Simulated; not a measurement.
Crystal: TaO3.

```xyz
4
Lattice="3.9603 0.0000 0.0000 0.0000 3.9603 0.0000 0.0000 0.0000 3.9603" Properties=species:S:1:pos:R:3 pbc="T T T"
Ta    1.9802    1.9802    1.9802
O     1.9802    0.0000    1.9802
O     1.9802    1.9802    0.0000
O     0.0000    1.9802    1.9802
```

The cell comes from a database or a generator and needn't be the stable form of this composition.

Base run:

```yaml
Program: an electronic-structure code
Functional: PBEsol
Potentials_or_basis: built-in PAW
Cutoff: 420 eV
Density_cutoff: 1680 eV
k_mesh: 7 × 7 × 7
Occupations: fermi-dirac, width 0.05 eV
Spin: no spin polarisation
```

Its results: band gap on the k mesh none (metal or under the smearing width); pressure -5.4 GPa.

Question: After a change of settings the same cell gave: band gap on the k mesh none (metal or under the smearing width); pressure -4.8 GPa. Which change was it?
A. spin from no spin polarisation to spin-orbit coupling, no magnetisation; potential files from those of the base run to others of the same set
B. functional from PBEsol to LDA
C. hubbard terms from none to Ta d U = 2 eV; hubbard projectors from none to ortho-atomic (the default)
D. hubbard terms from none to Ta d U = 5 eV; hubbard projectors from none to ortho-atomic (the default)

Answer: C.

Caveats: an odd number of electrons without spin polarisation forces a metal; a magnetic or distorted state may lie lower; the PAW data sets come from PBE, with cores solved anew for the run's functional, which leaves a small shift of forces and pressure; the density of states is complete only up to the lowest level of the last band computed; U without spin polarisation on a metal has little footing (some runs).

Not every run made on this cell is shown here.

Cost: 14 timed runs behind this (inputs of 4 atoms) needed 2.3 to 71 s of wall time each (median 7.5 s), on 2 threads of various AMD EPYC, Arm Neoverse and Intel Xeon processors, plus one NVIDIA H100 GPU for 2 of the runs. Of these: LDA band structure, 3 s on 2 threads; PBEsol band structure with spin-orbit coupling, 17 s on 2 threads. The times give a sense of scale, and aren't a controlled comparison. The hosts were shared, so the times are rough. The program was a development build.
